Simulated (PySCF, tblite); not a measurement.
**C6H14O: geometry, infrared bands, NMR shifts, spin-spin couplings, electronic excitations and core binding energies**

Wanted: the infrared bands, NMR shifts, spin-spin couplings, electronic excitations and core binding energies of C6H14O (`CCOC(C)(C)C`), by calculation.

Computed with tblite 0.8.0 and PySCF 2.14.0, with density-fitted response routines of our own, on a single molecule in the gas phase. Atoms count from 0, in the outputs and in this text.

## (1) The molecule as given

21 atoms, charge 0, multiplicity 1; geometry from: GFN2-xTB.

Bonds of the start (Å): C0–C1 1.52, C1–O2 1.41, O2–C3 1.43, C3–C4 1.53, C3–C5 1.54, C3–C6 1.54, C0–H7 1.09, C0–H8 1.09, C0–H9 1.09, C1–H10 1.10, C1–H11 1.10, C4–H12 1.09, C4–H13 1.09, C4–H14 1.09, C5–H15 1.09, C5–H16 1.09, C5–H17 1.09, C6–H18 1.09, C6–H19 1.09, C6–H20 1.09.

## (2) Harmonic vibrations with GFN2-xTB

What the job is given:

```
{"job": {"kind": "ir", "xc": "GFN2-xTB", "basis": "xTB"}, "charge": 0, "multiplicity": 1}
C      2.903521    -0.186505     0.241393
C      1.491517    -0.530252    -0.211217
O      0.605388     0.338854     0.458273
C     -0.791116     0.212999     0.198706
C     -1.423692     1.295406     1.079580
C     -1.129034     0.486995    -1.273700
C     -1.329400    -1.165250     0.607316
H      2.987410    -0.311164     1.317078
H      3.621216    -0.836100    -0.252074
H      3.128752     0.847587    -0.002980
H      1.414136    -0.405784    -1.300751
H      1.271412    -1.579278     0.033499
H     -1.029818     2.268332     0.799861
H     -1.172883     1.112640     2.120497
H     -2.503731     1.299538     0.966261
H     -0.781669    -0.319127    -1.916260
H     -2.205989     0.573887    -1.389853
H     -0.664861     1.417033    -1.593890
H     -0.977529    -1.941979    -0.067776
H     -1.007112    -1.404724     1.617816
H     -2.415438    -1.156166     0.578115
```

**Question.** This job is followed by: PBE0-D3(BJ)/def2-SVP geometry optimisation, gas phase; GIAO PBE0/pcSseg-1 NMR shielding, non-relativistic, gas phase; B3LYP/pcJ-1 indirect spin-spin coupling, non-relativistic, gas phase; TDDFT B3LYP/def2-SVPD, vertical, gas phase, core orbitals frozen in the response; delta-SCF UKS SCAN, pcX-2 on the ionised atom, pcseg-1 elsewhere, spin-free X2C. What will the session give for the following? strongest single infrared mode (GFN2-xTB); zero-point energy (GFN2-xTB); point group; rotational constants (main isotopes); 13C shifts against TMS (PBE0/pcSseg-1, means over atoms taken as alike); 1H shifts against TMS (PBE0/pcSseg-1, means over atoms taken as alike); 17O shifts against H2O (PBE0/pcSseg-1); largest coupling of the table (B3LYP/pcJ-1); lowest singlet (B3LYP/def2-SVPD); brightest single state of those computed; lowest triplet; vertical ionisation energy (ΔSCF); C1s binding energies, SCAN/pcX-2; O1s binding energies, SCAN/pcX-2.

As calculated:

| quantity | value |
| --- | --- |
| strongest single infrared mode (GFN2-xTB) | 1214 cm⁻¹, 115 km/mol |
| zero-point energy (GFN2-xTB) | 118.5 kcal/mol |
| point group | Cs |
| rotational constants (main isotopes) | 4.11, 1.57, 1.55 GHz |
| 13C shifts against TMS (PBE0/pcSseg-1, means over atoms taken as alike) | 70.7, 57.1, 28.4, 18.1 ppm |
| 1H shifts against TMS (PBE0/pcSseg-1, means over atoms taken as alike) | 3.28, 1.20, 1.16 ppm |
| 17O shifts against H2O (PBE0/pcSseg-1) | 86.3 ppm |
| measured, and computed on the same scale | C1 δ 56.8, 57.1; C0 δ 16.4, 18.1 ppm |
| largest coupling of the table (B3LYP/pcJ-1) | 1J(C,H) C1–H10, 141.4 Hz |
| lowest singlet (B3LYP/def2-SVPD) | 6.52 eV (190 nm), f = 0.001 |
| brightest single state of those computed | state 9, 8.43 eV, f = 0.036 |
| lowest triplet | 6.45 eV |
| vertical ionisation energy (ΔSCF) | 9.26 eV |
| C1s binding energies, SCAN/pcX-2 | C3 291.82, C1 291.76, C0 290.50, C4 290.27 eV |
| O1s binding energies, SCAN/pcX-2 | O2 537.66 eV |

**Reading.** The lowest mode is slightly imaginary (19i cm⁻¹), a soft motion within the noise of the Hessian, so the minimum is not strictly shown. The strongest single mode, at 1214 cm⁻¹, is spread over many atoms; the largest shares are those of C3. Unscaled tight-binding wavenumbers are off by several per cent, some by more. Its intensities can rank the bands wrongly. The optimisation took 3 steps and gained 0.054 eV; among the close pairs (by a distance rule), C0–H7 changed most, from 1.086 to 1.100 Å. At PBE0/pcSseg-1: Shielding is most anisotropic at O2 (span 92 ppm, paramagnetic term -155 ppm). Against the measured 13C shifts the unscaled results are off by 1.0 ppm on average (signed mean +1.0, 2 signals). Vibration, temperature and solvent are missing from the calculation, and it holds one conformer, so part of the miss against the measured shifts is not the functional's. Couplings across rotatable bonds belong to this one conformer; where others are populated, the observed values are averages. The orbital energy would give 7.02 eV for ionisation, ΔSCF gives 9.26 eV. C3 (fully substituted sp3 carbon bonded to O) binds its C1s electron 1.55 eV more tightly than C4 (methyl carbon).

**Sources of the measured values.**

Pretsch, Buehlmann, Badertscher, Structure Determination of Organic Compounds, 4th ed. (2009) reports, for a solution: 13C shift of C1 against TMS 56.8 ppm; 13C shift of C0 against TMS 16.4 ppm.

Run times: 5 of the runs behind this (PySCF; inputs of 21 atoms) took 43 s to 2.5 min of wall time each (median 84 s), on one thread (processor not recorded). For example: PBE0/pcSseg-1 NMR shielding, 43 s; PBE0-D3(BJ)/def2-SVP geometry optimisation, 71 s; B3LYP/pcJ-1 indirect spin-spin coupling, 2.5 min; TDDFT B3LYP/def2-SVPD, 2.5 min. The times give a sense of scale, and aren't a controlled comparison.
